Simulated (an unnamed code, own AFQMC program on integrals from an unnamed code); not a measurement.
# TiF₂+ (doublet): AFQMC on the coupled-cluster ladder, def2-TZVP

Aim: compute TiF₂+ (doublet) with auxiliary-field quantum Monte Carlo on the same integrals as coupled cluster, and set the energies side by side.

Computed with the unnamed code, Gaussian basis, and an in-house AFQMC program on its integrals; all values are calculated. Level: def2-TZVP, frozen cores.

To be run: CCSD(T) on UHF; PBE (unrestricted); CCSD(T) on UHF; r2SCAN (unrestricted); PBE0 (unrestricted); CCSD(T) on UHF; B3LYP (unrestricted); wB97M-V (unrestricted); B2PLYP (unrestricted); Phaseless AFQMC, CISD trial on UHF.

1 further run of the same task is left out (it didn't finish).

### Step 1. The system

The geometry is a PBE0/def2-TZVP stationary point (not a proven minimum) of the parent state, kept for this charge and spin.

3 atoms, charge 1, spin multiplicity 2.

Atoms are counted from 1 here; the program's logs count them from 0.

Bond lengths: Ti1–F2 1.825 Å, Ti1–F3 1.825 Å. Angles: F2–Ti1–F3 180.0°.

### Step 2. CCSD(T) on UHF

The input, in.yaml:

```yaml
crystal:
  periodic: [false, false, false]
  atoms:
    - {symbol: Ti, position_ang: [0.000000, 0.000000, 0.000000]}
    - {symbol: F, position_ang: [0.000000, 0.000000, -1.824800]}
    - {symbol: F, position_ang: [0.000000, 0.000000, 1.824800]}
basis:
  gaussian: {orbitals: def2-TZVP}
total_charge: 1
magnetization: {spin_polarized: true, initial_magnetization: 1}
correlation: {method: ccsd_t, electrons: outside_noble_gas, hamiltonian_folder: ham}
```

Run with:

```console
dft run in.yaml --threads 1 --pin off --events-out ev --progress --plain --max-ram 16896MiB --backend cuda --devices 0, --max-vram 18GiB
```

Log:

```text
Functional definition: HF
  name "HF"
  cite "Fock, Z. Phys. 61, 126 (1930) doi:10.1007/BF01340294"
  parent pbe
  exchange = exact_x
  correlation = 0
820 factors; integrals over basis functions are off by at most 1.0e-3 eV
mean field evaluation 1: about -28477.8465 eV, gradient 6.5e1 eV
mean field evaluation 2: about -28477.8516 eV, gradient 6.5e1 eV
mean field evaluation 4: about -28493.1304 eV, gradient 7.6e0 eV
mean field evaluation 8: about -28494.3364 eV, gradient 2.6e-1 eV
mean field evaluation 16: about -28494.3398 eV, gradient 3.4e-3 eV
mean field evaluation 32: about -28494.3251 eV, gradient 6.9e-1 eV
mean field evaluation 64: about -28495.9163 eV, gradient 5.6e0 eV
mean field evaluation 96: about -28491.1371 eV, gradient 3.1e0 eV
mean field evaluation 128: about -28494.3425 eV, gradient 8.4e-2 eV
mean field evaluation 160: about -28491.1226 eV, gradient 3.3e0 eV
mean field evaluation 192: about -28491.5326 eV, gradient 1.2e-3 eV
mean field evaluation 224: about -28490.9088 eV, gradient 3.4e-2 eV
mean field evaluation 256: about -28490.9080 eV, gradient 1.8e-1 eV
mean field evaluation 288: about -28490.5892 eV, gradient 3.7e-1 eV
mean field evaluation 320: about -28490.6000 eV, gradient 6.3e-3 eV
mean field evaluation 352: about -28487.8302 eV, gradient 7.3e-4 eV
mean field evaluation 384: about -28487.9138 eV, gradient 3.9e-1 eV
mean field evaluation 416: about -28491.5380 eV, gradient 1.8e-1 eV
mean field evaluation 448: about -28491.4528 eV, gradient 2.6e-4 eV
mean field evaluation 480: about -28491.3235 eV, gradient 8.5e-1 eV
mean field evaluation 512: about -28491.3002 eV, gradient 3.3e-1 eV
mean field evaluation 544: about -28491.5326 eV, gradient 5.7e-4 eV
mean field evaluation 576: about -28491.3549 eV, gradient 1.1e-1 eV
mean field evaluation 608: about -28490.7895 eV, gradient 2.6e0 eV
mean field evaluation 640: about -28490.6085 eV, gradient 3.6e-2 eV
mean field -28496.76385388 eV, -1047.2367558297 hartree, gradient 2.7e-6 eV, S^2 0.753095; 6 other end points of the search recorded, 0 dependent functions left out
determinant -28496.76385388 eV, -1047.2367558297 hartree, with singles and doubles -28512.28103140 eV, -1047.8070015856 hartree
determinant -28495.26094001 eV, -1047.1815247639 hartree, with singles and doubles -28510.72029116 eV, -1047.7496454398 hartree
determinant -28494.33977713 eV, -1047.1476726524 hartree, with singles and doubles -28510.06893928 eV, -1047.7257086996 hartree
11 core orbitals not correlated: weight in the atoms' cores, before any rotation towards them, 0.976 or more for the frozen orbitals, at most 0.021 for the correlated occupied ones
reference -28496.76385388 eV, -1047.2367558297 hartree; 9, 8 occupied and 87, 88 virtual orbitals, 820 factors
second order -15.83102534 eV of doubles, -0.00000000 eV of singles
cycle   1  -15.51506262 eV  change    -1.9e0 eV  update   3.2e-2
cycle   2  -15.57845146 eV  change   -6.3e-2 eV  update   1.0e-2
cycle   3  -15.57565761 eV  change    2.8e-3 eV  update   7.3e-3
cycle   4  -15.58267103 eV  change   -7.0e-3 eV  update   2.7e-3
cycle   5  -15.58132216 eV  change    1.3e-3 eV  update   1.5e-3
cycle   6  -15.58195719 eV  change   -6.4e-4 eV  update   4.6e-4
cycle   7  -15.58221097 eV  change   -2.5e-4 eV  update   2.1e-4
cycle   8  -15.58220960 eV  change    1.4e-6 eV  update   7.3e-5
cycle   9  -15.58216708 eV  change    4.3e-5 eV  update   3.6e-5
cycle  10  -15.58215707 eV  change    1.0e-5 eV  update   1.6e-5
perturbative correction -0.64472886 eV, -0.0236933487 hartree
Total energy: -28512.99073981 eV, -1047.8330828886 hartree
```

Run time: 6.5 s. Hardware: 1 × NVIDIA H100 80GB HBM3 with 1 thread of AMD EPYC 7R13 (Zen 3), shared host; peak host memory 2 GiB.

From the report: ⟨S²⟩ of the determinant 0.753 (pure doublet: 0.75); correlation -16.2269 eV; T1 0.027; largest double amplitude 0.03.

This run also writes the integrals to the folder ham.

### Step 3. PBE (unrestricted)

Edit in.yaml of step 2 so:

```diff
@@ -10,2 +10,3 @@
 magnetization: {spin_polarized: true, initial_magnetization: 1}
-correlation: {method: ccsd_t, electrons: outside_noble_gas, hamiltonian_folder: ham}
+hamiltonian: {xc: {name: PBE}}
+output: {orbitals: {seedname: orbitals}}
```

Run with:

```console
dft run in.yaml --threads 1 --pin off --events-out ev --progress --plain --max-ram 5632MiB --backend cpu
```

Log:

```text
Functional definition: PBE
  name "PBE"
  cite "Perdew, Burke & Ernzerhof, Phys. Rev. Lett. 77, 3865 (1996) doi:10.1103/PhysRevLett.77.3865"
  parent pbe
  parameter kappa = 0.804
  parameter beta = 0.06672455060314922
  exchange = pbe_x(kappa = kappa, mu = beta*pi^2/3)
  correlation = pbe_c(beta = beta)
725 factors; their error is unknown
mean field evaluation 1: about -28510.2550 eV, gradient 8.9e1 eV
mean field evaluation 2: about -27754.4795 eV, gradient 4.0e2 eV
mean field evaluation 4: about -28532.8790 eV, gradient 2.4e1 eV
mean field evaluation 8: about -28534.7939 eV, gradient 6.0e-2 eV
mean field evaluation 16: about -28534.7887 eV, gradient 1.1e-4 eV
mean field evaluation 32: about -28532.8023 eV, gradient 6.1e-1 eV
mean field evaluation 64: about -28532.7851 eV, gradient 8.5e0 eV
mean field -28534.78870038 eV, -1048.6341431645 hartree, gradient 6.5e-6 eV, S^2 0.754740; 6 other end points of the search recorded, 0 dependent functions left out
reference -28534.78874494 eV, -1048.6341448020 hartree; 20, 19 occupied and 87, 88 virtual orbitals, 725 factors
Total energy: -28534.78874494 eV, -1048.6341448020 hartree
```

Run time: 9 s. Hardware: 1 thread of AMD EPYC 7R13 (Zen 3), shared host; peak memory 2 GiB.

From the report: ⟨S²⟩ of the determinant 0.755 (pure doublet: 0.75).

### Step 4. CCSD(T) on UHF

Edit in.yaml of step 3 so:

```diff
@@ -7,6 +7,5 @@
 basis:
-  gaussian: {orbitals: def2-TZVP}
+  gaussian: {orbitals: def2-TZVPP}
 total_charge: 1
 magnetization: {spin_polarized: true, initial_magnetization: 1}
-hamiltonian: {xc: {name: PBE}}
-output: {orbitals: {seedname: orbitals}}
+correlation: {method: ccsd_t, electrons: outside_noble_gas}
```

Run with:

```console
dft run in.yaml --threads 1 --pin off --events-out ev --progress --plain --max-ram 16896MiB --backend cuda --devices 0, --max-vram 18GiB
```

Log:

```text
Functional definition: HF
  name "HF"
  cite "Fock, Z. Phys. 61, 126 (1930) doi:10.1007/BF01340294"
  parent pbe
  exchange = exact_x
  correlation = 0
862 factors; integrals over basis functions are off by at most 8.2e-4 eV
mean field evaluation 1: about -28477.9934 eV, gradient 6.5e1 eV
mean field evaluation 2: about -28478.0023 eV, gradient 6.5e1 eV
mean field evaluation 4: about -28493.3042 eV, gradient 7.6e0 eV
mean field evaluation 8: about -28494.5331 eV, gradient 3.3e-1 eV
mean field evaluation 16: about -28494.5335 eV, gradient 4.0e-3 eV
mean field evaluation 32: about -28494.2663 eV, gradient 3.0e0 eV
mean field evaluation 64: about -28496.9536 eV, gradient 1.6e-5 eV
mean field evaluation 96: about -28491.2843 eV, gradient 3.3e0 eV
mean field evaluation 128: about -28494.2921 eV, gradient 3.2e0 eV
mean field evaluation 160: about -28489.9538 eV, gradient 2.3e1 eV
mean field evaluation 192: about -28491.6384 eV, gradient 2.6e-4 eV
mean field evaluation 224: about -28491.0614 eV, gradient 2.7e-2 eV
mean field evaluation 256: about -28491.0521 eV, gradient 4.7e-1 eV
mean field evaluation 288: about -28491.0626 eV, gradient 5.1e-4 eV
mean field evaluation 320: about -28487.8211 eV, gradient 2.5e0 eV
mean field evaluation 352: about -28491.6317 eV, gradient 7.7e-1 eV
mean field evaluation 384: about -28491.6626 eV, gradient 1.7e-1 eV
mean field evaluation 416: about -28487.9957 eV, gradient 2.8e-3 eV
mean field evaluation 448: about -28488.0178 eV, gradient 1.5e-3 eV
mean field evaluation 480: about -28491.4809 eV, gradient 9.5e-4 eV
mean field evaluation 512: about -28488.3554 eV, gradient 3.0e1 eV
mean field evaluation 544: about -28491.6384 eV, gradient 2.0e-2 eV
mean field evaluation 576: about -28490.9715 eV, gradient 3.7e-2 eV
mean field evaluation 608: about -28490.6886 eV, gradient 2.9e-2 eV
mean field evaluation 640: about -28491.6350 eV, gradient 2.7e-1 eV
mean field -28496.95361587 eV, -1047.2437294542 hartree, gradient 1.9e-6 eV, S^2 0.753412; 6 other end points of the search recorded, 0 dependent functions left out
determinant -28496.95361587 eV, -1047.2437294542 hartree, with singles and doubles -28512.58817970 eV, -1047.8182890777 hartree
determinant -28495.45912698 eV, -1047.1888080007 hartree, with singles and doubles -28511.04537469 eV, -1047.7615920391 hartree
determinant -28494.53352261 eV, -1047.1547926674 hartree, with singles and doubles -28510.38855307 eV, -1047.7374542899 hartree
11 core orbitals not correlated: weight in the atoms' cores, before any rotation towards them, 0.976 or more for the frozen orbitals, at most 0.021 for the correlated occupied ones
reference -28496.95361587 eV, -1047.2437294542 hartree; 9, 8 occupied and 106, 107 virtual orbitals, 862 factors
second order -15.93223347 eV of doubles, -0.00000000 eV of singles
cycle   1  -15.62439755 eV  change    -1.7e0 eV  update   3.2e-2
cycle   2  -15.68934324 eV  change   -6.5e-2 eV  update   1.1e-2
cycle   3  -15.68586419 eV  change    3.5e-3 eV  update   8.0e-3
cycle   4  -15.69285843 eV  change   -7.0e-3 eV  update   3.0e-3
cycle   5  -15.69177142 eV  change    1.1e-3 eV  update   1.5e-3
cycle   6  -15.69236616 eV  change   -5.9e-4 eV  update   5.0e-4
cycle   7  -15.69260138 eV  change   -2.4e-4 eV  update   2.3e-4
cycle   8  -15.69260235 eV  change   -9.7e-7 eV  update   8.3e-5
cycle   9  -15.69254813 eV  change    5.4e-5 eV  update   4.1e-5
cycle  10  -15.69253283 eV  change    1.5e-5 eV  update   1.7e-5
perturbative correction -0.65720510 eV, -0.0241518420 hartree
Total energy: -28513.30335380 eV, -1047.8445712410 hartree
```

Wall time 7 s (1 × NVIDIA H100 80GB HBM3 with 1 thread of AMD EPYC 7R13 (Zen 3), shared host); peak host memory 2 GiB.

From the report: ⟨S²⟩ of the determinant 0.753 (pure doublet: 0.75); correlation -16.3497 eV; T1 0.027; largest double amplitude 0.03.

### Step 5. r2SCAN (unrestricted)

Edit in.yaml of step 4 so:

```diff
@@ -7,5 +7,5 @@
 basis:
-  gaussian: {orbitals: def2-TZVPP}
+  gaussian: {orbitals: def2-TZVP}
 total_charge: 1
 magnetization: {spin_polarized: true, initial_magnetization: 1}
-correlation: {method: ccsd_t, electrons: outside_noble_gas}
+hamiltonian: {xc: {name: r2SCAN}}
```

Run with:

```console
dft run in.yaml --threads 1 --pin off --events-out ev --progress --plain --max-ram 5632MiB --backend cpu
```

Log:

```text
Functional definition: r2SCAN
  name "r2SCAN"
  cite "Furness, Kaplan, Ning, Perdew & Sun, J. Phys. Chem. Lett. 11, 8208 (2020) doi:10.1021/acs.jpclett.0c02405"
  cite "Furness, Kaplan, Ning, Perdew & Sun, J. Phys. Chem. Lett. 11, 9248 (2020) doi:10.1021/acs.jpclett.0c03077"
  parent r2scan
  parameter k0 = 0.174
  parameter k1 = 0.065
  parameter a1 = 4.9479
  exchange = r2scan_x(k0 = k0, k1 = k1, a1 = a1)
  correlation = r2scan_c
725 factors; their error is unknown
mean field evaluation 1: about -28520.3483 eV, gradient 8.4e1 eV
mean field evaluation 2: about -27794.4800 eV, gradient 4.0e2 eV
mean field evaluation 4: about -28542.0593 eV, gradient 1.4e1 eV
mean field evaluation 8: about -28542.7779 eV, gradient 1.2e-1 eV
mean field evaluation 16: about -28542.7780 eV, gradient 6.3e-5 eV
mean field evaluation 32: about -28542.7780 eV, gradient 6.3e-5 eV
mean field -28542.77795913 eV, -1048.9277430082 hartree, gradient 6.3e-5 eV, S^2 0.758053; 2 other end points of the search recorded, 0 dependent functions left out
reference -28542.77797207 eV, -1048.9277434837 hartree; 20, 19 occupied and 87, 88 virtual orbitals, 725 factors
Total energy: -28542.77797207 eV, -1048.9277434837 hartree
```

It took 10 s on 1 thread of AMD EPYC 7R13 (Zen 3), shared host; peak memory 2 GiB.

From the report: ⟨S²⟩ of the determinant 0.758 (pure doublet: 0.75).

### Step 6. PBE0 (unrestricted)

Edit in.yaml of step 5 so:

```diff
@@ -10,2 +10,3 @@
 magnetization: {spin_polarized: true, initial_magnetization: 1}
-hamiltonian: {xc: {name: r2SCAN}}
+hamiltonian: {xc: {name: PBE0}}
+output: {orbitals: {seedname: orbitals}}
```

Same command.

Log:

```text
Functional definition: PBE0
  name "PBE0"
  cite "Adamo & Barone, J. Chem. Phys. 110, 6158 (1999) doi:10.1063/1.478522"
  cite "Perdew, Burke & Ernzerhof, Phys. Rev. Lett. 77, 3865 (1996) doi:10.1103/PhysRevLett.77.3865"
  parent pbe
  parameter a = 0.25
  parameter kappa = 0.804
  parameter beta = 0.06672455060314922
  exchange = (1 - a)*pbe_x(kappa = kappa, mu = beta*pi^2/3) + a*exact_x
  correlation = pbe_c(beta = beta)
778 factors; their error is unknown
mean field evaluation 1: about -28514.2656 eV, gradient 8.0e1 eV
mean field evaluation 2: about -27877.3432 eV, gradient 3.9e2 eV
mean field evaluation 4: about -28533.0277 eV, gradient 7.7e0 eV
mean field evaluation 8: about -28533.3643 eV, gradient 9.0e-2 eV
mean field evaluation 16: about -28533.3643 eV, gradient 5.4e-4 eV
mean field evaluation 32: about -28533.2144 eV, gradient 6.6e-1 eV
mean field -28535.00033706 eV, -1048.6419206692 hartree, gradient 9.6e-6 eV, S^2 0.754387; 3 other end points of the search recorded, 0 dependent functions left out
reference -28535.00036798 eV, -1048.6419218053 hartree; 20, 19 occupied and 87, 88 virtual orbitals, 778 factors
Total energy: -28535.00036798 eV, -1048.6419218053 hartree
```

Wall time 8 s (1 thread of AMD EPYC 7R13 (Zen 3), shared host); peak memory 2 GiB.

From the report: ⟨S²⟩ of the determinant 0.754 (pure doublet: 0.75).

### Step 7. CCSD(T) on UHF

Edit in.yaml of step 6 so:

```diff
@@ -7,6 +7,5 @@
 basis:
-  gaussian: {orbitals: def2-TZVP}
+  gaussian: {orbitals: "def2-QZVPP.json"}
 total_charge: 1
 magnetization: {spin_polarized: true, initial_magnetization: 1}
-hamiltonian: {xc: {name: PBE0}}
-output: {orbitals: {seedname: orbitals}}
+correlation: {method: ccsd_t, electrons: outside_noble_gas}
```

Run with:

```console
dft run in.yaml --threads 1 --pin off --events-out ev --progress --plain --max-ram 16896MiB --backend cuda --devices 0, --max-vram 18GiB
```

Log:

```text
Functional definition: HF
  name "HF"
  cite "Fock, Z. Phys. 61, 126 (1930) doi:10.1007/BF01340294"
  parent pbe
  exchange = exact_x
  correlation = 0
1351 factors; integrals over basis functions are off by at most 1.3e-3 eV
mean field evaluation 1: about -28478.6526 eV, gradient 6.6e1 eV
mean field evaluation 2: about -28478.6552 eV, gradient 6.6e1 eV
mean field evaluation 4: about -28494.0603 eV, gradient 7.7e0 eV
mean field evaluation 8: about -28495.2926 eV, gradient 3.3e-1 eV
mean field evaluation 16: about -28495.2931 eV, gradient 4.8e-3 eV
mean field evaluation 32: about -28495.0394 eV, gradient 3.0e0 eV
mean field evaluation 64: about -28496.7787 eV, gradient 8.5e0 eV
mean field evaluation 96: about -28497.2964 eV, gradient 8.5e0 eV
mean field evaluation 128: about -28495.2930 eV, gradient 4.2e-2 eV
mean field evaluation 160: about -28491.9032 eV, gradient 3.4e0 eV
mean field evaluation 192: about -28491.9722 eV, gradient 8.3e-3 eV
mean field evaluation 224: about -28491.7703 eV, gradient 1.3e-2 eV
mean field evaluation 256: about -28491.7701 eV, gradient 3.1e-2 eV
mean field evaluation 288: about -28491.4043 eV, gradient 5.3e-2 eV
mean field evaluation 320: about -28490.6870 eV, gradient 2.5e1 eV
mean field evaluation 352: about -28492.3455 eV, gradient 4.7e-1 eV
mean field evaluation 384: about -28488.6789 eV, gradient 3.3e-2 eV
mean field evaluation 416: about -28488.6976 eV, gradient 1.7e-2 eV
mean field evaluation 448: about -28492.1700 eV, gradient 8.9e-2 eV
mean field evaluation 480: about -28492.0602 eV, gradient 1.7e-2 eV
mean field evaluation 512: about -28492.3333 eV, gradient 5.0e-4 eV
mean field evaluation 544: about -28492.1707 eV, gradient 8.0e-4 eV
mean field evaluation 576: about -28491.4211 eV, gradient 2.5e-1 eV
mean field evaluation 608: about -28491.1209 eV, gradient 6.0e0 eV
mean field evaluation 640: about -28491.3437 eV, gradient 3.2e-1 eV
mean field -28497.67839281 eV, -1047.2703645156 hartree, gradient 9.7e-7 eV, S^2 0.753529; 6 other end points of the search recorded, 0 dependent functions left out
determinant -28497.67839281 eV, -1047.2703645156 hartree, with singles and doubles -28514.69339957 eV, -1047.8956544808 hartree
determinant -28496.18096480 eV, -1047.2153350512 hartree, with singles and doubles -28513.17582524 eV, -1047.8398846530 hartree
determinant -28495.29306231 eV, -1047.1827052366 hartree, with singles and doubles -28512.53082489 eV, -1047.8161813271 hartree
11 core orbitals not correlated: weight in the atoms' cores, before any rotation towards them, 0.976 or more for the frozen orbitals, at most 0.021 for the correlated occupied ones
reference -28497.67839281 eV, -1047.2703645156 hartree; 9, 8 occupied and 187, 188 virtual orbitals, 1351 factors
second order -17.32830293 eV of doubles, -0.00000000 eV of singles
cycle   1  -16.89764365 eV  change    -2.5e0 eV  update   3.2e-2
cycle   2  -16.96779316 eV  change   -7.0e-2 eV  update   1.0e-2
cycle   3  -16.96565961 eV  change    2.1e-3 eV  update   6.2e-3
cycle   4  -16.96915887 eV  change   -3.5e-3 eV  update   2.3e-3
cycle   5  -16.96766875 eV  change    1.5e-3 eV  update   1.2e-3
cycle   6  -16.96869346 eV  change   -1.0e-3 eV  update   3.9e-4
cycle   7  -16.96870401 eV  change   -1.1e-5 eV  update   1.7e-4
cycle   8  -16.96873730 eV  change   -3.3e-5 eV  update   6.5e-5
cycle   9  -16.96873659 eV  change    7.1e-7 eV  update   2.6e-5
cycle  10  -16.96872102 eV  change    1.6e-5 eV  update   1.1e-5
cycle  11  -16.96871162 eV  change    9.4e-6 eV  update   6.4e-6
perturbative correction -0.74098504 eV, -0.0272306980 hartree
Total energy: -28515.38808947 eV, -1047.9211838639 hartree
```

Wall time 18 s (1 × NVIDIA H100 80GB HBM3 with 1 thread of AMD EPYC 7R13 (Zen 3), shared host); peak host memory 2 GiB.

From the report: ⟨S²⟩ of the determinant 0.754 (pure doublet: 0.75); correlation -17.7097 eV; T1 0.026; largest double amplitude 0.03.

### Step 8. B3LYP (unrestricted)

Edit in.yaml of step 7 so:

```diff
@@ -7,5 +7,5 @@
 basis:
-  gaussian: {orbitals: "def2-QZVPP.json"}
+  gaussian: {orbitals: def2-TZVP}
 total_charge: 1
 magnetization: {spin_polarized: true, initial_magnetization: 1}
-correlation: {method: ccsd_t, electrons: outside_noble_gas}
+hamiltonian: {xc: {name: B3LYP}}
```

Run with:

```console
dft run in.yaml --threads 1 --pin off --events-out ev --progress --plain --max-ram 5632MiB --backend cpu
```

Log:

```text
Functional definition: B3LYP
  name "B3LYP"
  cite "Stephens, Devlin, Chabalowski & Frisch, J. Phys. Chem. 98, 11623 (1994) doi:10.1021/j100096a001"
  cite "Becke, Phys. Rev. A 38, 3098 (1988) doi:10.1103/PhysRevA.38.3098"
  cite "Lee, Yang & Parr, Phys. Rev. B 37, 785 (1988) doi:10.1103/PhysRevB.37.785"
  cite "Vosko, Wilk & Nusair, Can. J. Phys. 58, 1200 (1980) doi:10.1139/p80-159"
  parameter a0 = 0.2
  parameter ax = 0.72
  parameter ac = 0.81
  exchange = (1 - a0 - ax)*slater_x + ax*b88_x + a0*exact_x
  correlation = (1 - ac)*vwn_rpa_c + ac*lyp_c
775 factors; their error is unknown
mean field evaluation 1: about -28523.7848 eV, gradient 8.4e1 eV
mean field evaluation 2: about -27851.7092 eV, gradient 3.9e2 eV
mean field evaluation 4: about -28544.0564 eV, gradient 9.5e0 eV
mean field evaluation 8: about -28544.4691 eV, gradient 1.0e-1 eV
mean field evaluation 16: about -28544.4691 eV, gradient 9.3e-5 eV
mean field evaluation 32: about -28544.4691 eV, gradient 7.4e-2 eV
mean field -28546.15254034 eV, -1049.0517565802 hartree, gradient 1.0e-5 eV, S^2 0.753590; 4 other end points of the search recorded, 0 dependent functions left out
reference -28546.15274557 eV, -1049.0517641225 hartree; 20, 19 occupied and 87, 88 virtual orbitals, 775 factors
Total energy: -28546.15274557 eV, -1049.0517641225 hartree
```

Run time: 18 s. Hardware: 1 thread of AMD EPYC 7R13 (Zen 3), shared host; peak memory 2 GiB.

From the report: ⟨S²⟩ of the determinant 0.754 (pure doublet: 0.75).

(Continued in part 2 of 2.)
